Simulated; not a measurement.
Wanted: the native input for a run.

* Task: relaxation of cell and atoms
* Functional: PBEsol
* Potentials or basis: built-in PAW
* Cutoff: 420 eV (not typed: the program's choice for these potentials)
* k mesh: 6 × 6 × 6
* Occupations: fermi-dirac, width 0.05 eV
* Spin: no spin polarisation
* Target pressure (GPa): 0

Crystal: KPbO3.

```
Pb K O
1.0
     4.36078    0.00000    0.00000
     0.00000    4.36078    0.00000
     0.00000    0.00000    4.36078
Pb K O
1 1 3
Direct
  0.50000 0.50000 0.50000
  0.00000 0.00000 0.00000
  0.00000 0.50000 0.50000
  0.50000 0.00000 0.50000
  0.50000 0.50000 0.00000
```

The cell comes from a database or a generator and needn't be the stable form of this composition.

The input as run:

input.yaml

```yaml
crystal:
  lattice:
    - [4.360784, 0.0, 0.0]
    - [0.0, 4.360784, 0.0]
    - [0.0, 0.0, 4.360784]
  atoms:
    - { symbol: Pb, position: [0.5, 0.5, 0.5] }
    - { symbol: K, position: [0.0, 0.0, 0.0] }
    - { symbol: O, position: [0.0, 0.5, 0.5] }
    - { symbol: O, position: [0.5, 0.0, 0.5] }
    - { symbol: O, position: [0.5, 0.5, 0.0] }
hamiltonian:
  xc: pbesol
  pseudopotentials: { kind: paw }
kpoints:
  mp_grid: { grid: [6, 6, 6] }
scf:
  occupations: { method: fermi_dirac, width: 0.05 }
output:
  forces: true
  stress: true
  eigenvalues: true
relax:
  f_tol: 0.01
  max_steps: 40
  cell: { stress_tol: 0.05 }
```

Potentials or basis: built-in PAW.

Run with:

```bash
$ dft run input.yaml --threads 2 --pin off --max-ram 5632MiB --backend cpu --events-out ev --progress --plain --runs-dir out
```

Results of the run:

```yaml
Relaxed_volume: 15.62 Å³/atom
Relaxed_cell: a = 4.274 Å, b = 4.274 Å, c = 4.274 Å, α = 90.00°, β = 90.00°, γ = 90.00°
Space_group_after_relaxing_to_0.05_Å: Pm-3m (No. 221)
Energy_gained_by_relaxing: 13.7 meV/atom
Ionic_steps: 6
Pressure_after_relaxing: 0.0 GPa
Band_gap_on_the_k_mesh: none (metal or under the smearing width)
```

Caveat: the plane-wave basis is chosen anew once the cell has moved, so the energies of steps on either side of that aren't comparable; the pressure holds a Pulay correction of +0.5 GPa for the finite cutoff; an odd number of electrons without spin polarisation forces a metal; a magnetic or distorted state may lie lower; the PAW data sets come from PBE, with cores solved anew for the run's functional, which leaves a small shift of forces and pressure.

Run time: 5.8 s on 2 threads of Intel(R) Xeon(R) 6975P-C (Granite Rapids) (shared host), peak memory 0.42 GiB.
